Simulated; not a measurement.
# An interface of GaAs on Si

This session takes Si and sets out to strain GaAs to the base's plane, then build the interface, and read its line-up and energy.

Computed with an electronic-structure code (DFT r2SCAN, scalar-relativistic, plane waves, PAW, unless a step's input says otherwise).

3 further runs of the same task are left out: 3 set aside as unsound or not needed.

**1. Starting point**

The structure is cubic, space group Fd-3m (No. 227). Conventional cell: a = 5.444 Å, b = 5.444 Å, c = 5.444 Å, α = 90.00°, β = 90.00°, γ = 90.00°. Around Si (site symmetry -43m) lie 4 Si at 2.36 Å.

Structure file:

```
CELL_PARAMETERS angstrom
0.00000 2.72211 2.72211
2.72211 0.00000 2.72211
2.72211 2.72211 0.00000
ATOMIC_POSITIONS crystal
Si 0.50000 0.50000 0.50000
Si 0.75000 0.75000 0.75000
```

This cell was relaxed beforehand with the same method: volume 20.17 Å³/atom, gap on the mesh 0.78 eV.

**2. The film's bulk: GaAs**

Relaxed beforehand at this level: -4327.8772 eV/atom, gap on the mesh 0.96 eV.

```
CELL_PARAMETERS angstrom
0.00000 -2.83320 -2.83320
2.83320 0.00000 -2.83320
2.83320 -2.83320 0.00000
ATOMIC_POSITIONS crystal
As 0.50000 0.50000 0.50000
Ga 0.75000 0.75000 0.75000
```


**3. The film's bulk on the base's lattice**

The (110) plane of GaAs is fitted to the (110) plane of Si, a strain of -3.9 % along x and -3.9 % along y; the third vector and the atoms relax.

input.yaml reads:

```yaml
crystal:
  lattice:
    - [3.8496382923, 0.0, 0.0]
    - [0.0, 5.4442106831, 0.0]
    - [1.9248191461, 2.7221053416, 2.1018920887]
  atoms:
    - { symbol: As, position: [0.0, 0.5, 0.0] }
    - { symbol: Ga, position: [0.5, 0.75, 0.0] }
basis:
  ecutwfc: 500
kpoints:
  mp_grid: { grid: [7, 5, 12] }
hamiltonian:
  xc: r2scan
scf:
  occupations: { method: gaussian, width: 0.02 }
output:
  forces: true
  stress: true
  eigenvalues: true
relax:
  adjacent_minimum: "off"
  f_tol: 0.01
  max_steps: 50
  cell: { fix: [a, b, gamma], stress_tol: 0.1 }
```

Launch:

```bash
$ dft run input.yaml --threads 2 --pin off --max-ram 5120MiB --backend cpu --events-out ev --progress --plain --runs-dir out
```

What it wrote:

```text
Warning: crystal.symmetry: narrowed to the stabiliser of the k-point mesh — unitary ops 4 → 1; excluded 3 operations that carry a point of the 7×5×12 mesh (shift [0, 0, 0]) off the mesh (the run samples exactly the mesh kpoints.mp_grid names, as under crystal.symmetry.detect: false, and its converged state has the mesh's symmetry, not the crystal's; ε∞, the Born charges and the force constants of a linear response (`dielectric:` by the response, `phonons.method: dfpt`) are averaged over those of the crystal's operations that the state keeps within a tolerance, where `mesh_tensors`, `unaveraged_element` or `gamma_mean_max_change_ev_ang2` stands beside them; a row that `dielectric.field_direction` solves alone is averaged likewise, with nothing beside; a Γ-centred mesh of equal divisions is mapped onto itself by every operation and keeps the whole group, as does a half-shifted one under kpoints.further_shifts: images)
Warning: RAYON_NUM_THREADS=2 ignored (pool sized by the plan → 2); use --threads N
Engine: dft, aarch64-unknown-linux-gnu
Pseudopotentials: kind: paw
Pseudopotential: As, paw, valence charge 15, recommended cutoff 500 eV (meta_gga), As.paw
Pseudopotential: Ga, paw, valence charge 13, recommended cutoff 500 eV (meta_gga), Ga.paw
Functional definition: r2SCAN
  parameter k0 = 0.174
  parameter k1 = 0.065
  parameter a1 = 4.9479
  exchange = r2scan_x(k0 = k0, k1 = k1, a1 = a1)
  correlation = r2scan_c
Crystal: 2 atoms, lattice volume = 44.052 Å³
Basis set: ecut = 500 eV, 1093 PW (Γ), exchange–correlation on 120×160×120 points (64 copies of the dense FFT grid, shifted against one another)
Bands: 18, of which v1, the nominal top of the filled ones, is band 14 counted from 1 (13 counted from 0)
Symmetry: 1 space group operations
k-points: 211 of 420 (time reversal used)
Non-local potential: As, projectors of the file, l = 0: 2, l = 1: 2, l = 2: 3, l = 3: 1
Non-local potential: Ga, projectors of the file, l = 0: 2, l = 1: 2, l = 2: 3, l = 3: 1
PAW form: soft (Blöchl's): semilocal exchange-correlation on the pseudo side does not see the compensation charge
PAW frozen core: As, regenerated for the run's functional (the file was generated under x = pbe(κ = 0.804, μ = 0.2195149727645171), c = pbe(β = 0.06672455060314922))
PAW frozen core: Ga, regenerated for the run's functional (the file was generated under x = pbe(κ = 0.804, μ = 0.2195149727645171), c = pbe(β = 0.06672455060314922))
PAW one-centre angular grid: As, 590 points (default); XC on 160 Gauss nodes
PAW one-centre angular grid: Ga, 590 points (default); XC on 160 Gauss nodes
Initial density: superposition of atomic densities (neutral atoms: chi_scale 0, normalization atom), corrected by the library's trained network
Initial wavefunctions: pseudopotential atomic-orbital guess
Functional: x = r2scan, c = r2scan; τ floored in thin density (d = 2e-4 eV/Å³)
SCF iter   1: F=—  HF=-8655.631874 eV  |F-HF|=—  |Δ(HF+E_count)|=         —  Δρ=8.07e-3  dr2=1.10e-2  dr2_τ=5.07e-3  ethr=1.77e-3  ⟨swp⟩=6.0  Hψ=18259  notcnv=0
preconditioner: auto → none  [insulator: Δε(μ)=0.976 eV  Ē_g=16.464 eV  σ=0.020 eV  W_gap=1.00  n_scr=14 (ndim 8)  ℏωp=23.7 eV  f_vac=0.077  D(μ)=0.00/eV (n_scr^D=0)  ε∞_Penn≈3.1]
SCF iter   2: F=—  HF=-8655.643195 eV  |F-HF|=—  |Δ(HF+E_count)|=   1.13e-2  Δρ=1.70e-3  dr2=1.36e-3  dr2_τ=3.90e-5  ethr=3.94e-5  ⟨swp⟩=3.0  Hψ=10076  notcnv=0
SCF iter   3: F=—  HF=-8655.642815 eV  |F-HF|=—  |Δ(HF+E_count)|=   3.80e-4  Δρ=1.55e-3  dr2=3.82e-4  dr2_τ=3.57e-6  ethr=4.86e-6  ⟨swp⟩=2.0  Hψ=6541  notcnv=0
SCF iter   4: F=—  HF=-8655.643022 eV  |F-HF|=—  |Δ(HF+E_count)|=   2.07e-4  Δρ=2.90e-4  dr2=2.57e-5  dr2_τ=5.51e-7  ethr=1.37e-6  ⟨swp⟩=2.9  Hψ=7377  notcnv=0
SCF iter   5: F=—  HF=-8655.643011 eV  |F-HF|=—  |Δ(HF+E_count)|=   1.09e-5  Δρ=5.05e-5  dr2=1.32e-6  dr2_τ=1.08e-8  ethr=9.16e-8  ⟨swp⟩=2.0  Hψ=6752  notcnv=0
SCF iter   6: F=—  HF=-8655.643010 eV  |F-HF|=—  |Δ(HF+E_count)|=   4.28e-7  Δρ=1.39e-5  dr2=1.05e-7  dr2_τ=2.14e-9  ethr=4.71e-9  ⟨swp⟩=2.0  Hψ=6752  notcnv=0
SCF iter   7: F=-8655.643010 eV  HF=-8655.643010 eV  |F-HF|=8.82e-10  |Δ(HF+E_count)|=   6.05e-9  Δρ=2.81e-6  dr2=2.65e-9  dr2_τ=5.72e-11  ethr=3.57e-10  ⟨swp⟩=4.8  Hψ=14128  notcnv=0
SCF 1 converged in 7 iterations: F = -8655.643010 eV  dr2 = 2.65e-9
relax step   1: F+E_penalty+E_count = -8655.64301047 eV  Δ(F+E_penalty+E_count) = +0.000e0 eV  max|allowed force component| = 7.330e-1 eV/Å  Δτ_max = 0.0000 Å  P = +3.261 GPa  Ω = 44.052 Å³  fix = [a, b, gamma]  reactions: a +9.994, b +4.782 GPa; gamma +0.002 GPa/rad  (7 SCF iters, dr2 threshold 1.00e-7 eV, accepted)
Crystal: 2 atoms, lattice volume = 43.219 Å³
Basis set: ecut = 500 eV, 1081 PW (Γ), exchange–correlation on 120×160×120 points (64 copies of the dense FFT grid, shifted against one another)
Initial density: handed on by an earlier stage of this run
Initial wavefunctions: those handed on with the density
iter 1 solved again at ethr=8.33e-6 eV; its pass at ethr=3.10e-3 eV (dr2=2.33e-3 eV) is discarded
SCF iter   1: F=—  HF=-8655.671331 eV  |F-HF|=—  |Δ(HF+E_count)|=         —  Δρ=3.11e-3  dr2=2.38e-3  dr2_τ=4.76e-3  ethr=8.33e-6  ⟨swp⟩=1.4  Hψ=23731  notcnv=0
preconditioner: auto → none  [insulator: Δε(μ)=0.845 eV  Ē_g=16.437 eV  σ=0.020 eV  W_gap=1.00  n_scr=14 (ndim 8)  ℏωp=24.0 eV  f_vac=0.064  D(μ)=0.00/eV (n_scr^D=0)  ε∞_Penn≈3.1]
SCF iter   2: F=—  HF=-8655.679269 eV  |F-HF|=—  |Δ(HF+E_count)|=   7.94e-3  Δρ=1.44e-3  dr2=4.89e-4  dr2_τ=8.50e-6  ethr=8.33e-6  ⟨swp⟩=3.0  Hψ=7162  notcnv=0
SCF iter   3: F=—  HF=-8655.679370 eV  |F-HF|=—  |Δ(HF+E_count)|=   1.00e-4  Δρ=5.69e-4  dr2=6.63e-5  dr2_τ=1.32e-6  ethr=1.75e-6  ⟨swp⟩=2.3  Hψ=5553  notcnv=0
SCF iter   4: F=—  HF=-8655.679406 eV  |F-HF|=—  |Δ(HF+E_count)|=   3.59e-5  Δρ=1.45e-4  dr2=5.83e-6  dr2_τ=1.12e-7  ethr=2.37e-7  ⟨swp⟩=2.0  Hψ=6338  notcnv=0
SCF iter   5: F=—  HF=-8655.679403 eV  |F-HF|=—  |Δ(HF+E_count)|=   3.02e-6  Δρ=4.14e-5  dr2=3.32e-7  dr2_τ=8.73e-9  ethr=2.08e-8  ⟨swp⟩=2.0  Hψ=6752  notcnv=0
SCF iter   6: F=-8655.679403 eV  HF=-8655.679403 eV  |F-HF|=8.20e-9  |Δ(HF+E_count)|=   1.82e-7  Δρ=1.31e-5  dr2=3.13e-8  dr2_τ=7.37e-10  ethr=7.14e-10  ⟨swp⟩=5.2  Hψ=17599  notcnv=0
SCF 2 converged in 6 iterations: F = -8655.679403 eV  dr2 = 3.13e-8
relax step   2: F+E_penalty+E_count = -8655.67940269 eV  Δ(F+E_penalty+E_count) = -3.639e-2 eV  max|allowed force component| = 1.772e-1 eV/Å  Δτ_max = 0.0213 Å  P = +4.285 GPa  Ω = 43.219 Å³  energy of the carried Pulay correction = +2.120e-4 eV  fix = [a, b, gamma]  reactions: a +8.521, b +5.536 GPa; gamma -0.003 GPa/rad  (6 SCF iters, dr2 threshold 2.00e-7 eV, accepted)
Crystal: 2 atoms, lattice volume = 42.955 Å³
iter 1 solved again at ethr=8.32e-7 eV; its pass at ethr=3.10e-3 eV (dr2=2.33e-4 eV) is discarded
SCF iter   1: F=—  HF=-8655.680537 eV  |F-HF|=—  |Δ(HF+E_count)|=         —  Δρ=1.00e-3  dr2=2.45e-4  dr2_τ=4.99e-4  ethr=8.32e-7  ⟨swp⟩=2.0  Hψ=23097  notcnv=0
preconditioner: auto → none  [insulator: Δε(μ)=0.823 eV  Ē_g=16.455 eV  σ=0.020 eV  W_gap=1.00  n_scr=14 (ndim 8)  ℏωp=24.0 eV  f_vac=0.067  D(μ)=0.00/eV (n_scr^D=0)  ε∞_Penn≈3.1]
SCF iter   2: F=—  HF=-8655.681392 eV  |F-HF|=—  |Δ(HF+E_count)|=   8.55e-4  Δρ=4.61e-4  dr2=4.99e-5  dr2_τ=9.03e-7  ethr=8.32e-7  ⟨swp⟩=2.0  Hψ=6541  notcnv=0
SCF iter   3: F=—  HF=-8655.681403 eV  |F-HF|=—  |Δ(HF+E_count)|=   1.09e-5  Δρ=1.72e-4  dr2=6.25e-6  dr2_τ=1.34e-7  ethr=1.78e-7  ⟨swp⟩=2.2  Hψ=4821  notcnv=0
SCF iter   4: F=—  HF=-8655.681406 eV  |F-HF|=—  |Δ(HF+E_count)|=   3.31e-6  Δρ=4.79e-5  dr2=6.21e-7  dr2_τ=1.18e-8  ethr=2.23e-8  ⟨swp⟩=2.0  Hψ=6332  notcnv=0
SCF iter   5: F=-8655.681406 eV  HF=-8655.681406 eV  |F-HF|=8.80e-9  |Δ(HF+E_count)|=   2.84e-7  Δρ=1.40e-5  dr2=3.72e-8  dr2_τ=9.48e-10  ethr=7.14e-10  ⟨swp⟩=6.4  Hψ=19650  notcnv=0
SCF 3 converged in 5 iterations: F = -8655.681406 eV  dr2 = 3.72e-8
relax step   3: F+E_penalty+E_count = -8655.68140566 eV  Δ(F+E_penalty+E_count) = -2.003e-3 eV  max|allowed force component| = 1.311e-2 eV/Å  Δτ_max = 0.0068 Å  P = +4.720 GPa  Ω = 42.955 Å³  energy of the carried Pulay correction = +2.799e-4 eV  fix = [a, b, gamma]  reactions: a +8.076, b +5.842 GPa; gamma -0.004 GPa/rad  (5 SCF iters, dr2 threshold 2.00e-7 eV, accepted)
Crystal: 2 atoms, lattice volume = 43.017 Å³
iter 1 solved again at ethr=1.38e-8 eV; its pass at ethr=3.10e-3 eV (dr2=3.87e-6 eV) is discarded
SCF iter   1: F=—  HF=-8655.681410 eV  |F-HF|=—  |Δ(HF+E_count)|=         —  Δρ=9.21e-5  dr2=4.29e-6  dr2_τ=6.56e-6  ethr=1.38e-8  ⟨swp⟩=3.4  Hψ=23809  notcnv=0
preconditioner: auto → none  [insulator: Δε(μ)=0.828 eV  Ē_g=16.443 eV  σ=0.020 eV  W_gap=1.00  n_scr=14 (ndim 8)  ℏωp=24.0 eV  f_vac=0.069  D(μ)=0.00/eV (n_scr^D=0)  ε∞_Penn≈3.1]
SCF iter   2: F=—  HF=-8655.681433 eV  |F-HF|=—  |Δ(HF+E_count)|=   2.32e-5  Δρ=4.97e-5  dr2=1.14e-6  dr2_τ=9.91e-9  ethr=1.38e-8  ⟨swp⟩=2.0  Hψ=5691  notcnv=0
SCF iter   3: F=—  HF=-8655.681433 eV  |F-HF|=—  |Δ(HF+E_count)|=   2.56e-8  Δρ=1.84e-5  dr2=1.47e-7  dr2_τ=4.29e-9  ethr=4.08e-9  ⟨swp⟩=2.9  Hψ=5629  notcnv=0
SCF iter   4: F=-8655.681433 eV  HF=-8655.681433 eV  |F-HF|=3.43e-9  |Δ(HF+E_count)|=   2.42e-8  Δρ=6.00e-6  dr2=7.74e-9  dr2_τ=2.42e-10  ethr=5.23e-10  ⟨swp⟩=5.6  Hψ=17814  notcnv=0
SCF 4 converged in 4 iterations: F = -8655.681433 eV  dr2 = 7.74e-9
relax step   4: F+E_penalty+E_count = -8655.68143301 eV  Δ(F+E_penalty+E_count) = -2.735e-5 eV  max|allowed force component| = 2.059e-3 eV/Å  Δτ_max = 0.0001 Å  P = +4.592 GPa  Ω = 43.017 Å³  energy of the carried Pulay correction = +2.638e-4 eV  fix = [a, b, gamma]  reactions: a +8.052, b +5.738 GPa; gamma -0.005 GPa/rad  (4 SCF iters, dr2 threshold 1.46e-7 eV, accepted)
Initial wavefunctions: pseudopotential atomic-orbital guess (no wavefunctions were taken with the density)
iter 1 solved again at ethr=2.39e-7 eV; its pass at ethr=3.10e-3 eV (dr2=6.71e-5 eV) is discarded
SCF iter   1: F=—  HF=-8655.681195 eV  |F-HF|=—  |Δ(HF+E_count)|=         —  Δρ=3.10e-5  dr2=1.16e-7  dr2_τ=1.54e-7  ethr=2.39e-7  ⟨swp⟩=3.0  Hψ=27328  notcnv=0
preconditioner: auto → none  [insulator: Δε(μ)=0.827 eV  Ē_g=16.444 eV  σ=0.020 eV  W_gap=1.00  n_scr=14 (ndim 8)  ℏωp=24.0 eV  f_vac=0.069  D(μ)=0.00/eV (n_scr^D=0)  ε∞_Penn≈3.1]
SCF iter   2: F=—  HF=-8655.681194 eV  |F-HF|=—  |Δ(HF+E_count)|=   1.32e-6  Δρ=1.96e-5  dr2=6.22e-8  dr2_τ=2.98e-9  ethr=4.13e-10  ⟨swp⟩=2.0  Hψ=5660  notcnv=0
SCF iter   3: F=—  HF=-8655.681194 eV  |F-HF|=—  |Δ(HF+E_count)|=   4.42e-8  Δρ=4.06e-6  dr2=9.05e-9  dr2_τ=2.66e-10  ethr=2.22e-10  ⟨swp⟩=2.0  Hψ=5697  notcnv=0
SCF iter   4: F=—  HF=-8655.681194 eV  |F-HF|=—  |Δ(HF+E_count)|=   5.37e-9  Δρ=1.74e-6  dr2=4.97e-10  dr2_τ=1.77e-11  ethr=3.23e-11  ⟨swp⟩=2.0  Hψ=5697  notcnv=0
SCF iter   5: F=-8655.681194 eV  HF=-8655.681194 eV  |F-HF|=3.82e-11  |Δ(HF+E_count)|=  4.26e-10  Δρ=2.86e-7  dr2=2.17e-11  dr2_τ=8.37e-13  ethr=1.00e-12  ⟨swp⟩=3.0  Hψ=14913  notcnv=0
SCF 5 converged in 5 iterations: F = -8655.681194 eV  dr2 = 2.17e-11
relax step   5: F+E_penalty+E_count = -8655.68119358 eV  Δ(F+E_penalty+E_count) = +2.394e-4 eV  max|allowed force component| = 2.081e-3 eV/Å  Δτ_max = 0.0000 Å  P = +4.587 GPa  Ω = 43.017 Å³  fix = [a, b, gamma]  reactions: a +8.050, b +5.735 GPa; gamma -0.005 GPa/rad  stress off target by 2.37e-2 GPa on what of the cell is left free  SCF on the basis re-selected at this cell (its energy is not comparable with the rows above)  (5 SCF iters)
basis re-selected at this cell: Δ(F+E_penalty+E_count) = +2.394e-4 eV, ΔP = -0.005 GPa vs the last step (what re-selecting the basis moved, of the pressure what is left beyond the Pulay correction that the steps carried, after the strain that the cell walked since its last selection, with what the two solves' SCF thresholds leave and, on support functions, any second-order correction that the steps lacked; it is no measure of the basis error at this ecutwfc). This SCF's stress stands 2.37e-2 GPa from its target on what of the cell is left free (relax.cell.stress_tol is 1.00e-1 GPa) and its largest allowed force component is 2.08e-3 eV/Å (relax.f_tol is 1.00e-2 eV/Å): within both
SCF converged after 5 iterations
Free energy (F): -8655.681194 eV
Harris-Foulkes:  -8655.681194 eV  (|F-HF|=3.82e-11)
Internal energy: -8655.681194 eV  (E = F + TS)
E sigma→0 (E₀):  -8655.681194 eV
Fermi energy:    9.268681 eV
--- Per-component energies (eV) ---
  E_band       = -314.563926
  E_kinetic    = 220.062739
  E_local      = -3845.051338  (includes V_loc(G=0)·N_el)
  E_nonlocal   = -243.038919
  E_hartree    = 1947.939392
  E_xc         = -137.438154
  E_vxc        = -145.065437  (∫ρ·V_xc dr)
  E_paw        = -3851.625418  (= ΣΔE_a)
  E_vpaw       = -204.896491  (= ΣTr[D̂ρ^β])
  E_aug_tail   = -0.000046  (compensation charges beyond the density's cutoff)
  E_vtau       = 7.546886  (kinetic-family band-sum trace: ∫τ·v_τ [+ j·A + Jᵃ·Aᵃ] dr)
  E_ewald      = -2744.418972
  E_core_change = -2.110478  (= ΣΔE_core)
  E_smearing   = -0.000000  (= −TS)
  E_closure    = 0.000000  (closes the sum)
  Σ components = -8655.681194   (vs F -8655.681194, Δ=0.00e0)
--- Forces (eV/Å), atoms counted from 1 ---
  atom   1  As    -0.00001548     0.00208050     0.00008194
  atom   2  Ga     0.00001549    -0.00208176    -0.00008192
  max |Σ_I F_I| component: 1.26e-6 eV/Å
--- Stress (GPa, compression-positive) ---
        8.049614       0.004631      -0.000360
        0.004631       5.735427      -0.000739
       -0.000360      -0.000739      -0.023671
  P = ⅓ Tr σ = 4.5871 GPa (45.871 kbar)
--- Band table (eV; the first three rows and the last of 211) ---
  k-point 0: bands = ["-27.2231", "-27.2227", "-27.2135", "-27.2051", "-27.2002", "-6.6982", "-6.6968", "-6.6899", "-6.5969", "-6.5898", "-4.9509", "8.3095", "8.6976", "8.8553", "9.9088", "12.4064", "12.7956", "13.0908"]
  k-point 1: bands = ["-27.2229", "-27.2226", "-27.2133", "-27.2050", "-27.2002", "-6.7169", "-6.6943", "-6.6834", "-6.5966", "-6.5903", "-4.7290", "6.4187", "7.8731", "8.6972", "11.5197", "12.9247", "13.2893", "13.3999"]
  k-point 2: bands = ["-27.2225", "-27.2222", "-27.2129", "-27.2048", "-27.2003", "-6.7562", "-6.6835", "-6.6709", "-6.5972", "-6.5907", "-4.1098", "4.3116", "6.3438", "8.1959", "12.2824", "13.9085", "14.0918", "14.6600"]
  k-point 210: bands = ["-27.2219", "-27.2216", "-27.2127", "-27.2052", "-27.1987", "-6.8297", "-6.6428", "-6.6407", "-6.6144", "-6.5821", "-2.4515", "1.8861", "5.4017", "5.7467", "11.2184", "11.8164", "16.9815", "18.0613"]
--- Relaxed structure (4 steps of the walk, 4 accepted, 1 SCFs on fresh bases) ---
  F+E_penalty+E_count = -8655.68119358 eV   max|allowed force component| = 2.081e-3 eV/Å   (the final SCF, on the basis selected at the relaxed cell)
  cell:  # Å, volume = 43.0174 Å³
    - [3.849638288989546, 5.920574531755145e-9, -0.00015964990905942367]
    - [8.372954682383095e-9, 5.444210668125403, 0.0004037941541753145]
    - [1.9247319802135774, 2.7222612332688434, 2.052649807161298]
  atoms:
    - { symbol: As, position: [4.817413326203623e-5, 0.49486249236504215, -5.583235328830603e-5] }
    - { symbol: Ga, position: [0.49995182586673786, 0.7551375076349578, 5.5832353288306016e-5] }
```

It took 2 min on 2 threads of Arm Neoverse V1, shared host; peak memory 0.69 GiB.

Relaxation path:

| step | E - E(step 1) (eV/cell) | largest force component (eV/Å) | pressure (GPa) | volume (Å³) |
| --- | --- | --- | --- | --- |
| 1 | 0.0000 | 0.7330 | 3.26 | 44.05 |
| 2 | -0.0364 | 0.1772 | 4.28 | 43.22 |
| 3 | -0.0384 | 0.0131 | 4.72 | 42.95 |
| 4 | -0.0384 | 0.0021 | 4.59 | 43.02 |
| 5 | -0.0382 | 0.0021 | 4.59 | 43.02 |

Step 1 is the start. Step 5 repeats the geometry before it on a plane-wave basis chosen anew for that cell, so its energy need not be comparable with the rows above.

Lengths and angles in the start's conventional setting:

|  | before | after | change |
| --- | --- | --- | --- |
| a (Å) | 3.850 | 3.850 | 0.0 % |
| b (Å) | 4.204 | 4.105 | -2.3 % |
| c (Å) | 5.444 | 5.444 | 0.0 % |
| volume (Å³/atom) | 22.03 | 21.51 | -2.3 % |
| shortest distance (Å) | 2.357 | 2.390 | +1.4 % |
| space group (0.01 Å) | Imm2 | Imm2 | same |

The pressure that remains comes from the held plane.

**4. Band edges of the strained film**

input.yaml reads:

```yaml
crystal:
  lattice:
    - [3.849638289, 5.9e-09, -0.0001596499]
    - [8.4e-09, 5.4442106681, 0.0004037942]
    - [1.9247319802, 2.7222612333, 2.0526498072]
  atoms:
    - { symbol: As, position: [4.81741e-05, 0.4948624924, -5.58324e-05] }
    - { symbol: Ga, position: [0.4999518259, 0.7551375076, 5.58324e-05] }
basis:
  ecutwfc: 500
kpoints:
  mp_grid: { grid: [7, 5, 12] }
  band_path: { path: [VBM, CBM], npoints: 2 }
hamiltonian:
  xc: r2scan
scf:
  occupations: { method: gaussian, width: 0.02 }
output:
  forces: true
  stress: true
  eigenvalues: true
```

Launch:

```bash
$ dft run input.yaml --threads 2 --pin off --max-ram 5120MiB --backend cpu --events-out ev --progress --plain --runs-dir out
```

What it wrote (excerpt; [...] marks lines left out):

```text
Warning: RAYON_NUM_THREADS=2 ignored (pool sized by the plan → 2); use --threads N
[...]
[... 4 set-up lines as earlier in the session ...]
[...]
Crystal: 2 atoms, lattice volume = 43.017 Å³
Basis set: ecut = 500 eV, 1081 PW (Γ), exchange–correlation on 120×160×120 points (64 copies of the dense FFT grid, shifted against one another)
Bands: 18, of which v1, the nominal top of the filled ones, is band 14 counted from 1 (13 counted from 0)
[... 1 set-up line as earlier in the session ...]
Space group: P1 (ITA 1), of the structure as read, at distance tolerance 3.5e-5 Å
k-points: 211 of 420 (time reversal used)
[...]
NSCF: frozen V_eff on 112 k-points
NSCF: frozen V_eff on 104 k-points
NSCF: frozen V_eff on 28 k-points
NSCF: frozen V_eff on 28 k-points
NSCF: frozen V_eff on 14 k-points
NSCF: frozen V_eff on 14 k-points
NSCF: frozen V_eff on 14 k-points
NSCF: frozen V_eff on 7 k-points
NSCF: frozen V_eff on 3 k-points
SCF converged after 7 iterations
Free energy (F): -8655.681194 eV
[...]
E sigma→0 (E₀):  -8655.681194 eV
Fermi energy:    9.268678 eV
[...]
--- Forces (eV/Å), atoms counted from 1 ---
  atom   1  As    -0.00001550     0.00207424     0.00008184
  atom   2  Ga     0.00001555    -0.00208157    -0.00008186
[...]
--- Stress (GPa, compression-positive) ---
        8.049618       0.004631      -0.000360
        0.004631       5.735465      -0.000738
       -0.000360      -0.000738      -0.023624
  P = ⅓ Tr σ = 4.5872 GPa (45.872 kbar)
--- Band table (eV; the first three rows and the last of 211) ---
  k-point 0: bands = ["-27.2231", "-27.2227", "-27.2135", "-27.2050", "-27.2002", "-6.6981", "-6.6966", "-6.6897", "-6.5967", "-6.5896", "-4.9510", "8.3095", "8.6976", "8.8553", "9.9088", "12.4064", "12.7955", "13.0908"]
[...]
```

Wall time 45 s (2 threads of Arm Neoverse V1, shared host); peak memory 0.65 GiB.

**5. The interface cell**

10 atoms of GaAs (110) lie on 10 atoms of Si (110), repeated as a superlattice. The planes that meet are Si and GaAs at one interface, Si and GaAs at the other. The film continues the base's lattice.

The stack as built. Its planes from the bottom up:

| plane | atoms per cell | height over the lowest (Å) |
| --- | --- | --- |
| 1 | Si2 | 0.00 |
| 2 | Si2 | 1.92 |
| 3 | Si2 | 3.85 |
| 4 | Si2 | 5.77 |
| 5 | Si2 | 7.70 |
| 6 | GaAs | 9.69 |
| 7 | GaAs | 11.74 |
| 8 | GaAs | 13.79 |
| 9 | GaAs | 15.85 |
| 10 | GaAs | 17.90 |

[end of part 1 of 2]
